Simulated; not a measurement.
# SnO2: F on a O site, part 2 of 4

What does F on a O site do to the electrons of SnO2? The defect is relaxed in a supercell and its densities are compared with the perfect crystal's.

DFT PBE, scalar-relativistic, plane waves, PAW. Earlier steps stand in the parts before.

## Step 4: The neutral defect

The input, input.yaml:

```yaml
crystal:
  lattice:
    - [-5.175256, 5.175256, 5.175256]
    - [5.175256, -5.175256, 5.175256]
    - [5.175256, 5.175256, -5.175256]
  atoms:
    - { symbol: Sn, position: [0.4981456544, 0.2500075125, 0.2492646608] }
    - { symbol: Sn, position: [0.000275409, 0.7492475672, 0.2501363004] }
    - { symbol: Sn, position: [0.0011379439, 0.2508906077, 0.7488767988] }
    - { symbol: Sn, position: [0.501512866, 0.752132068, 0.7522541449] }
    - { symbol: Sn, position: [0.7516263688, 0.2511304319, 0.0018308837] }
    - { symbol: Sn, position: [0.246808046, 0.7479217301, -0.0020559011] }
    - { symbol: Sn, position: [0.2690846143, 0.2605958784, 0.5148815352], spin: 0.2 }
    - { symbol: Sn, position: [0.7479785898, 0.7480947239, 0.4963407898] }
    - { symbol: Sn, position: [0.7355170892, -0.0041517445, 0.2541555445], spin: 0.2 }
    - { symbol: Sn, position: [0.2485710562, 0.4994265666, 0.2498090682] }
    - { symbol: Sn, position: [0.2524804565, 0.0001135122, 0.7488243504] }
    - { symbol: Sn, position: [0.7540413455, 0.5018693358, 0.7516284105] }
    - { symbol: Sn, position: [-0.0038085737, -0.0082668242, -0.0187520158], spin: 0.2 }
    - { symbol: Sn, position: [0.5015317012, 0.5013820637, 0.0035958091] }
    - { symbol: Sn, position: [0.4987882617, 0.0003776964, 0.502410583] }
    - { symbol: Sn, position: [0.0006018538, 0.4997651058, 0.4987857825] }
    - { symbol: F, position: [0.0003497782, 0.0924526768, 0.2502430876], spin: 0.2 }
    - { symbol: O, position: [0.4991838734, 0.589005736, 0.2505906369] }
    - { symbol: O, position: [0.5018256259, 0.0900761188, 0.7512029343] }
    - { symbol: O, position: [-0.0001928628, 0.5885709983, 0.7486071668] }
    - { symbol: O, position: [0.0895569425, 0.2478122836, -0.002000859] }
    - { symbol: O, position: [0.5885659928, 0.752315917, 0.0035898837] }
    - { symbol: O, position: [0.5860585708, 0.250531052, 0.5008683844] }
    - { symbol: O, position: [0.0911059421, 0.7489158358, 0.4980563766] }
    - { symbol: O, position: [0.2468027018, -0.001125756, 0.0850078811] }
    - { symbol: O, position: [0.752326796, 0.5009977495, 0.0930259667] }
    - { symbol: O, position: [0.7495441808, -0.0001960922, 0.5852359437] }
    - { symbol: O, position: [0.2524052129, 0.4999463476, 0.5915190771] }
    - { symbol: O, position: [0.6588436876, 0.1585512446, 0.1608617071] }
    - { symbol: O, position: [0.1573733032, 0.65808726, 0.1592953321] }
    - { symbol: O, position: [0.165413464, 0.1640186752, 0.6617970834] }
    - { symbol: O, position: [0.6652754453, 0.6648118149, 0.6644041914] }
    - { symbol: O, position: [0.3342517819, 0.335955206, 0.3378984011] }
    - { symbol: O, position: [0.8413421867, 0.8436104906, 0.3382761984] }
    - { symbol: O, position: [0.839820912, 0.3390102602, 0.8390663073] }
    - { symbol: O, position: [0.3386231727, 0.8388418241, 0.8387000874] }
    - { symbol: O, position: [0.2473556831, 0.0025301347, 0.4090872411] }
    - { symbol: O, position: [0.7496474146, 0.4994631813, 0.410586737] }
    - { symbol: O, position: [0.7540831126, 0.0020036275, 0.9162800749] }
    - { symbol: O, position: [0.2504787568, 0.5004793154, 0.9117429476] }
    - { symbol: O, position: [0.4116979057, 0.2502599638, -9.20995e-05] }
    - { symbol: O, position: [0.9121255812, 0.7554636935, 0.0030822626] }
    - { symbol: O, position: [0.9125191352, 0.2481899364, 0.4963418187] }
    - { symbol: O, position: [0.411343188, 0.7500751025, 0.5007559206] }
    - { symbol: O, position: [0.000261717, 0.4037710656, 0.2501378763] }
    - { symbol: O, position: [0.4909318582, 0.908566977, 0.2507182331] }
    - { symbol: O, position: [0.5101965781, 0.4179163283, 0.7594765546] }
    - { symbol: O, position: [-0.0002918162, 0.907982021, 0.7401729769] }
magnetization:
  spin_polarized: true
basis:
  ecutwfc: 420
  fft_grid_basis: typed
kpoints:
  mp_grid: { grid: [2, 2, 2] }
hamiltonian:
  xc: pbe
  pseudopotentials: { kind: paw }
scf:
  occupations: { method: gaussian, width: 0.05 }
output:
  forces: true
  stress: false
  eigenvalues: true
  bader: true
  write_density: true
  volumetric_format: npy
  populations: true
```

Started as:

```bash
$ dft run input.yaml --threads 4 --pin off --max-ram 10240MiB --backend cpu --events-out ev --progress --plain --runs-dir out
```

Log:

```text
Warning: RAYON_NUM_THREADS=4 ignored (pool sized by the plan → 4); use --threads N
Engine: dft, aarch64-unknown-linux-gnu
Pseudopotentials: kind: paw
Pseudopotential: Sn, paw, valence charge 14, recommended cutoff 420 eV (normal), Sn.paw
Pseudopotential: F, paw, valence charge 7, recommended cutoff 420 eV (normal), F.paw
Pseudopotential: O, paw, valence charge 6, recommended cutoff 420 eV (normal), O.paw
Functional definition: PBE
  parameter kappa = 0.804
  parameter beta = 0.06672455060314922
  exchange = pbe_x(kappa = kappa, mu = beta*pi^2/3)
  correlation = pbe_c(beta = beta)
Crystal: 48 atoms, lattice volume = 554.441 Å³
Basis set: ecut = 420 eV, 10833 PW (Γ), exchange–correlation on 120×120×120 points (8 copies of the dense FFT grid, shifted against one another)
Bands: 257, of which v1, the nominal top of the filled ones, is band 209 counted from 1 (208 counted from 0)
Symmetry: 1 space group operations
Space group: P1 (ITA 1), of the structure as read, at distance tolerance 8.2e-5 Å
Magnetic group: BNS 1.1 (UNI 1), of the structure as read, at distance tolerance 8.2e-5 Å
k-points: 8
Non-local potential: Sn, projectors of the file, l = 0: 2, l = 1: 2, l = 2: 2, l = 3: 2
Non-local potential: F, projectors of the file, l = 0: 2, l = 1: 2, l = 2: 1
Non-local potential: O, projectors of the file, l = 0: 2, l = 1: 2, l = 2: 1
PAW form: soft (Blöchl's): semilocal exchange-correlation on the pseudo side does not see the compensation charge
PAW one-centre angular grid: Sn, 590 points (default); XC on 64 Gauss nodes
PAW one-centre angular grid: F, 110 points (default); XC on 64 Gauss nodes
PAW one-centre angular grid: O, 110 points (default); XC on 64 Gauss nodes
Initial density: superposition of atomic densities (chi_scale 0.1, normalization cell, long waves kept (reshape's long-wave potential 0.32 eV rms))
Starting moments: Σ|m| = 0.8 μB on 4 of 48 sites
Initial wavefunctions: pseudopotential atomic-orbital guess
Functional: x = pbe(κ = 0.804, μ = 0.2195149727645171), c = pbe(β = 0.06672455060314922)
SCF iter   1: F=—  HF=-114794.880621 eV  |F-HF|=—  |Δ(HF+E_count)|=         —  Δρ=7.35e-2 (↑7.35e-2 ↓7.20e-2)  dr2=1.45e2  dr2_m=9.31e-2  M=0.178 μB ∫|m|=0.231 μB  β_m=0.30  ethr=3.10e-3  ⟨swp⟩=5.2  Hψ=15177  notcnv=0  defer=267
preconditioner: auto → Kerker (q_TF=auto, 2.602 Å⁻¹)  [metal: Δε(μ)=0.050 eV  Ē_g=19.494 eV  σ=0.050 eV  W_gap=0.46  n_scr=176 (ndim 8)  ℏωp=32.2 eV  f_vac=0.000  D(μ)=6.31/eV (n_scr^D=18)]
spin=Collinear: Kerker preconditioning applied to the charge; magnetization (m = ρ↑ − ρ↓) channel mixes plain (no charge-response kernel on spin).
SCF iter   2: F=—  HF=-114784.536541 eV  |F-HF|=—  |Δ(HF+E_count)|=    1.03e1  Δρ=3.45e-2 (↑3.19e-2 ↓3.45e-2)  dr2=1.74e1  dr2_m=6.85e-2  M=0.050 μB ∫|m|=0.088 μB  β_m=0.30  ethr=3.10e-3  ⟨swp⟩=3.6  Hψ=8706  notcnv=0  defer=675
SCF iter   3: F=—  HF=-114782.274889 eV  |F-HF|=—  |Δ(HF+E_count)|=    2.26e0  Δρ=2.34e-2 (↑2.20e-2 ↓2.34e-2)  dr2=9.18e0  dr2_m=3.49e-2  M=0.049 μB ∫|m|=0.077 μB  β_m=0.30  ethr=3.10e-3  ⟨swp⟩=2.1  Hψ=8186  notcnv=0  defer=668
[... 5 lines left out ...]
spin-set hold released at iteration 7 (site moments contracting): the magnetisation degrees of freedom join the quasi-Newton model from the next iteration; the mixer history was flushed
[... 7 lines left out ...]
SCF iter  15: F=—  HF=-114779.891909 eV  |F-HF|=—  |Δ(HF+E_count)|=   3.39e-7  Δρ=3.95e-6 (↑3.95e-6 ↓3.87e-6)  dr2=7.16e-7  dr2_m=7.87e-9  M=-0.000 μB ∫|m|=0.000 μB  β_m=0.90  ethr=8.37e-10  ⟨swp⟩=2.0  Hψ=5490  notcnv=0  defer=672
SCF iter  16: F=—  HF=-114779.891909 eV  |F-HF|=—  |Δ(HF+E_count)|=   4.45e-8  Δρ=3.29e-6 (↑3.01e-6 ↓3.29e-6)  dr2=2.84e-7  dr2_m=5.71e-10  M=-0.000 μB ∫|m|=0.000 μB  β_m=0.85  ethr=1.72e-10  ⟨swp⟩=2.0  Hψ=6778  notcnv=0  defer=672
SCF iter  17: F=-114779.891909 eV  HF=-114779.891909 eV  |F-HF|=2.81e-8  |Δ(HF+E_count)|=   5.33e-8  Δρ=1.36e-6 (↑1.28e-6 ↓1.36e-6)  dr2=4.52e-8  dr2_m=8.70e-11  M=0.000 μB ∫|m|=0.000 μB  ethr=2.40e-11  ⟨swp⟩=11.6  Hψ=20852  notcnv=0
SCF 1 converged in 17 iterations: F = -114779.891909 eV  dr2 = 4.52e-8
WARN: the starting moments were not kept: the SCF closed with an absolute magnetisation of 1.8e-5 μB, where they sum to 0.8 μB in size (4 sites). That is at most 0.1 of that sum. Measured as dr2_m measures the in/out step, that magnetisation stands 1.5e-11 eV from none, at or under the dr2_threshold of 1.0e-7 eV: it is no larger than a step whose dr2_m would equal this threshold. The system may hold no moment; this SCF shows only that its start led to no more than that. To try another start: raise the starting moments (crystal.atoms[].spin, magnetization.per_species, magnetization.initial_magnetization, or on a non-collinear deck that types none of these the spinor_matrix: blocks that start its atoms; where the total moment is fixed, keep their sum and leave initial_magnetization as it is; typed ones take the place of any that the run laid by itself, positive ones on a crystal's lanthanoids without a Hubbard term where scf.initial_density.shell_occupations: [] is typed) or, if the notice of its spin-set hold's release reads "site moments contracting" or "site moments show no strong build", lengthen the hold (scf.mixing.spin_hold: { on: { confirm: 4 } }). Each may lead to a state that holds a moment. A second SCF, from the converged charge density, with the starting moments and any scf.initial_density.shell_occupations laid on it anew, would have followed, and was not run: the deck does not ask for one (magnetization.retry_lost_moments is false, the default). To let it run, set magnetization.retry_lost_moments: true and run the deck again, where that key's refused combinations let it; where memory then withholds it, that run's warning says so.
SCF converged after 17 iterations
Magnetization: 0.0000 μB (208.5000 up, 208.5000 down)
Absolute magnetization: 0.0000 μB (∫|ρ↑−ρ↓|, with the PAW one-centre terms)
Spin contamination: 0.0000 ħ² per cell (⟨S²⟩ above its minimum at these occupations)
Per-site moments (μB) at R_I (Å): [(1.2317707366494261e-7, 0.8698151551381778), (7.007881651499871e-8, 0.86539810485321), (1.2335094807148805e-7, 0.8697532685562236), (1.2479291779134923e-7, 0.8697618391660084), (9.90815164802839e-8, 0.8675306609709512), (9.74409955675291e-8, 0.8654645461895111), (1.725587426072778e-7, 0.8468469590973309), (1.0617869317270966e-7, 0.8623290531868615), (1.7312664531583717e-7, 0.8468927246624294), (9.657242024225217e-8, 0.8675372639042666), (1.0091516554242141e-7, 0.8654162611127136), (1.0444668250733072e-7, 0.8623446895435943), (1.679991663309091e-7, 0.8467769171408212), (9.929849715429566e-8, 0.8654622397251018), (1.0574406108528844e-7, 0.8623327481099667), (1.0126409038776158e-7, 0.867552109213687), (-9.315579038198686e-7, 0.9304633448674218), (2.560106204872812e-7, 0.8623290531868615), (2.4865431928190346e-7, 0.8623327481099667), (2.518212994937156e-7, 0.8623446895435943), (2.529420550798253e-7, 0.8650459059979053), (2.3830000168367728e-7, 0.8639957803707609), (1.8701188946747203e-7, 0.8749120438031682), (3.331900073889735e-7, 0.86539810485321), (2.4424848894489564e-7, 0.8640016692183177), (3.3545742524043585e-7, 0.8654426816956305), (1.8439152804741202e-7, 0.8749240341246771), (2.3652860478195965e-7, 0.8649864620265487), (2.413014828466152e-7, 0.864964012230036), (3.462887121755587e-7, 0.865441930470788), (2.2826960852701935e-7, 0.8639763230452493), (1.8663066733901213e-7, 0.8749541722245191), (2.7156244924686904e-7, 0.8636450125207656), (3.155479211655853e-7, 0.8655378993689038), (2.7351029354542444e-7, 0.8697784703897453), (1.8339511366830168e-7, 0.8692819442925132), (3.221855839651468e-7, 0.8655030870457727), (2.612370206153089e-7, 0.8697711335990113), (2.705181605825425e-7, 0.8636743977974312), (1.8807436737704584e-7, 0.8692707630682649), (1.9101864489374674e-7, 0.8692691140167579), (3.2990404621338504e-7, 0.8654878936731932), (2.6435184054230825e-7, 0.8637036672436096), (2.674549059296141e-7, 0.8698047484558812), (5.365599335380351e-7, 0.8675306609709512), (2.8713282081260706e-7, 0.8468927246624294), (2.763290484193078e-7, 0.8468469590973309), (2.789112480353527e-7, 0.8467769171408212)]
Free energy (F): -114779.891909 eV
Harris-Foulkes:  -114779.891909 eV  (|F-HF|=2.81e-8)
Internal energy: -114779.862382 eV  (E = F + TS)
E sigma→0 (E₀):  -114779.877146 eV
Entropy (-TS):   -0.029526 eV (-0.615 meV/atom)
Fermi energy:    12.650025 eV
--- Per-component energies (eV) ---
  E_band       = -640.108558
  E_kinetic    = 8661.754341
  E_local      = -20187.772549  (includes V_loc(G=0)·N_el)
  E_nonlocal   = 1092.341193
  E_hartree    = 10712.765603
  E_xc         = -8442.079017
  E_vxc        = -4514.055639  (∫ρ·V_xc dr)
  E_paw        = -71451.307974  (= ΣΔE_a)
  E_vpaw       = -7117.980098  (= ΣTr[D̂ρ^β])
  E_aug_tail   = 0.077262  (compensation charges beyond the density's cutoff)
  E_ewald      = -35165.641241
  E_smearing   = -0.029526  (= −TS)
  E_closure    = 0.000000  (closes the sum)
  Σ components = -114779.891909   (vs F -114779.891909, Δ=0.00e0)
--- Forces (eV/Å), atoms counted from 1 ---
  atom   1  Sn    -0.00602065     0.00239362    -0.00323756
  atom   2  Sn    -0.00516976     0.00523446    -0.00577832
  atom   3  Sn    -0.00389610     0.00820622    -0.00446386
  atom   4  Sn    -0.00371678     0.00415227    -0.00573338
  atom   5  Sn     0.00772109    -0.00892121     0.01339071
  atom   6  Sn     0.00948963     0.00143821    -0.00667430
  atom   7  Sn     0.00264088     0.01884249     0.00456142
  atom   8  Sn    -0.00579874    -0.00183769     0.00083969
  atom   9  Sn     0.00460135    -0.00142653    -0.01904813
  atom  10  Sn     0.01182476    -0.00730918     0.00879186
  atom  11  Sn    -0.00529092    -0.00961556    -0.00217742
  atom  12  Sn     0.00072872     0.00621280     0.00225405
  atom  13  Sn    -0.01439606    -0.00374224     0.00261522
  atom  14  Sn    -0.00211650     0.00770507     0.00847091
  atom  15  Sn     0.00220917    -0.00025993    -0.00617415
  atom  16  Sn     0.00908867    -0.01314550     0.00775269
  atom  17  F     -0.01431515     0.00918165    -0.01179008
  atom  18  O      0.00248542    -0.00099318    -0.00852420
  atom  19  O      0.00075364     0.00848967     0.00252548
  atom  20  O     -0.00895937    -0.00242715     0.00040364
  atom  21  O     -0.00966172     0.00809802     0.00144071
  atom  22  O     -0.00796864     0.00031681     0.00134291
  atom  23  O     -0.00023972    -0.00683121    -0.00196284
  atom  24  O     -0.00505555    -0.00938059     0.00297386
  atom  25  O     -0.00052129     0.00853799    -0.00087040
  atom  26  O      0.00266685     0.00559495     0.00955319
  atom  27  O     -0.00242761     0.00012365     0.00686221
  atom  28  O      0.00206934     0.00963448    -0.00929004
  atom  29  O     -0.00965735    -0.00102561    -0.00916494
  atom  30  O      0.00981311    -0.00280130    -0.00528144
  atom  31  O     -0.00037783    -0.00002982    -0.00829630
  atom  32  O      0.00663367     0.00208064    -0.00052844
  atom  33  O      0.00550473     0.01166843     0.02174338
  atom  34  O      0.00394031    -0.00430023     0.01538151
  atom  35  O     -0.00811328    -0.00165552    -0.00140307
  atom  36  O     -0.00136914     0.00027767    -0.00122800
  atom  37  O      0.00360172    -0.01521714     0.00415562
  atom  38  O      0.00146547     0.00179959    -0.00870718
  atom  39  O     -0.01244266    -0.02194591     0.00444062
  atom  40  O      0.00053726     0.00132974    -0.00156052
  atom  41  O     -0.00163986     0.00116379    -0.00020893
  atom  42  O      0.01490469    -0.00467750     0.00419812
  atom  43  O      0.02201563    -0.00566647    -0.01164021
  atom  44  O     -0.00169097     0.00805412     0.00222123
  atom  45  O      0.00579703    -0.00602400     0.00609823
  atom  46  O      0.00152612    -0.00306716    -0.00342806
  atom  47  O      0.00320982     0.00396700     0.00185003
  atom  48  O     -0.00436245    -0.00222052     0.00332471
  max |Σ_I F_I| component: 2.10e-5 eV/Å
--- Band table (eV; the first three rows and the last of 16) ---
[... 4 lines left out ...]
--- Löwdin populations: 48 sites ---
  site symbol       q [e]    m [muB]
     0     Sn     12.3447     0.0000
     1     Sn     12.3360     0.0000
     2     Sn     12.3448     0.0000
     3     Sn     12.3448     0.0000
     4     Sn     12.3362     0.0000
     5     Sn     12.3345     0.0000
     6     Sn     12.3285     0.0000
     7     Sn     12.3377     0.0000
     8     Sn     12.3287     0.0000
     9     Sn     12.3362     0.0000
    10     Sn     12.3345     0.0000
    11     Sn     12.3377     0.0000
    12     Sn     12.3289     0.0000
    13     Sn     12.3345     0.0000
    14     Sn     12.3376     0.0000
    15     Sn     12.3362     0.0000
    16      F      7.4651    -0.0000
    17      O      6.7807     0.0000
    18      O      6.7806     0.0000
    19      O      6.7806     0.0000
    20      O      6.7784     0.0000
    21      O      6.7767     0.0000
    22      O      6.7814     0.0000
    23      O      6.7824     0.0000
    24      O      6.7767     0.0000
    25      O      6.7824     0.0000
    26      O      6.7814     0.0000
    27      O      6.7784     0.0000
    28      O      6.7784     0.0000
    29      O      6.7824     0.0000
    30      O      6.7767     0.0000
    31      O      6.7814     0.0000
    32      O      6.7760     0.0000
    33      O      6.7803     0.0000
    34      O      6.7806     0.0000
    35      O      6.7799     0.0000
    36      O      6.7803     0.0000
    37      O      6.7806     0.0000
    38      O      6.7760     0.0000
    39      O      6.7799     0.0000
    40      O      6.7799     0.0000
    41      O      6.7803     0.0000
    42      O      6.7760     0.0000
    43      O      6.7806     0.0000
    44      O      6.7856     0.0000
    45      O      6.7845     0.0000
    46      O      6.7845     0.0000
    47      O      6.7845     0.0000
  spilling = 0.004713 (of n_electrons = 417.000000)
--- Bader charges: 48 sites ---
  site symbol  charge [e]  shift [e]    m [muB]
     0     Sn      2.4044     0.0113     0.0000
     1     Sn      2.4222     0.0122     0.0000
     2     Sn      2.4043     0.0113     0.0000
     3     Sn      2.4043     0.0113     0.0000
     4     Sn      2.4170     0.0114     0.0000
     5     Sn      2.4176     0.0118     0.0000
     6     Sn      2.4074     0.0118     0.0000
     7     Sn      2.4155     0.0119     0.0000
     8     Sn      2.4070     0.0118     0.0000
     9     Sn      2.4170     0.0114     0.0000
    10     Sn      2.4176     0.0118     0.0000
    11     Sn      2.4155     0.0119     0.0000
    12     Sn      2.4068     0.0118     0.0000
    13     Sn      2.4176     0.0118     0.0000
    14     Sn      2.4156     0.0119     0.0000
    15     Sn      2.4170     0.0114     0.0000
    16      F     -0.7734     0.0008     0.0000
    17      O     -1.2242     0.0063     0.0000
    18      O     -1.2242     0.0063     0.0000
    19      O     -1.2242     0.0063     0.0000
    20      O     -1.2167     0.0058     0.0000
    21      O     -1.2145     0.0059     0.0000
    22      O     -1.2253     0.0056     0.0000
    23      O     -1.2227     0.0060     0.0000
    24      O     -1.2145     0.0059     0.0000
    25      O     -1.2227     0.0060     0.0000
    26      O     -1.2253     0.0056     0.0000
    27      O     -1.2168     0.0058     0.0000
    28      O     -1.2167     0.0058     0.0000
    29      O     -1.2227     0.0060     0.0000
    30      O     -1.2145     0.0059     0.0000
    31      O     -1.2253     0.0056     0.0000
    32      O     -1.2110     0.0060     0.0000
    33      O     -1.2174     0.0058     0.0000
    34      O     -1.2209     0.0057     0.0000
    35      O     -1.2197     0.0058     0.0000
    36      O     -1.2175     0.0058     0.0000
    37      O     -1.2209     0.0057     0.0000
    38      O     -1.2110     0.0060     0.0000
    39      O     -1.2196     0.0058     0.0000
    40      O     -1.2196     0.0058     0.0000
    41      O     -1.2174     0.0058     0.0000
    42      O     -1.2111     0.0060     0.0000
    43      O     -1.2209     0.0057     0.0000
    44      O     -1.2237     0.0061     0.0000
    45      O     -1.2309     0.0069     0.0000
    46      O     -1.2309     0.0069     0.0000
    47      O     -1.2308     0.0069     0.0000
  estimated error of the sums over rays = 6.6e-4 e
```

It took 3.6 min on 4 threads of Arm Neoverse V1, shared host; peak memory 3.6 GiB.

Density of the defect cell less that of the perfect one in a lattice plane of the grid's cell (edges 8.96 and 8.96 Å, at 0.000 of the third edge), which holds Sn and F and O.

Values in e/Å³, 12 rows by 12 columns:
```
 1.56  0.07  0.04 -0.02  0.00  0.00  0.00  0.00  0.00  0.00  0.02  0.72
-0.07  0.00  0.00 -0.12 -0.03  0.00  0.00 -0.03 -0.02  0.00 -0.01 -0.24
-0.01  0.00 -0.06 -0.04  0.06  0.00  0.00  0.00  0.01  0.00 -0.02 -0.15
 0.01 -0.01  0.03  0.13  0.00  0.00  0.01  0.05  0.00  0.01  0.21  0.37
-0.01 -0.02  0.00  0.00 -0.04 -0.01 -0.10 -0.04 -0.01 -0.01  0.01  0.01
 0.00  0.00  0.00  0.10  0.03  0.00 -0.03  0.00 -0.04 -0.09 -0.01  0.00
 0.00 -0.02 -0.02  0.01  0.01  0.05  0.11  0.01  0.00 -0.02  0.00  0.01
-0.03 -0.10 -0.02 -0.01  0.04  0.08 -0.08  0.00  0.01  0.02 -0.01  0.00
-0.17  5.06  0.15  0.00  0.50 -0.22 -0.18 -0.01  0.07 -0.01 -0.06 -0.02
-0.14 -0.09 -0.04  0.01  0.10 -0.09 -0.01  0.01  0.03 -0.02  0.01 -0.02
-0.90 -0.41 -0.02 -0.01  0.00  0.00  0.00  0.02  0.00 -0.02  0.11 -0.03
-1.68 -0.19 -0.01 -0.06 -0.01  0.00  0.00  0.00 -0.01 -0.05  0.03 -0.07
```
Columns run along the first of these edges and rows up along the second, over one cell in 12 and 12 even steps from the bottom left corner. Atoms in the plane (fractional): Sn at (0.75, 0.25), Sn at (0.25, 0.75), Sn at (0.99, 0.98), Sn at (0.50, 0.50), F at (0.09, 0.25), O at (0.59, 0.75), O at (0.40, 0.25), O at (0.91, 0.74).

[end of part 2 of 4]
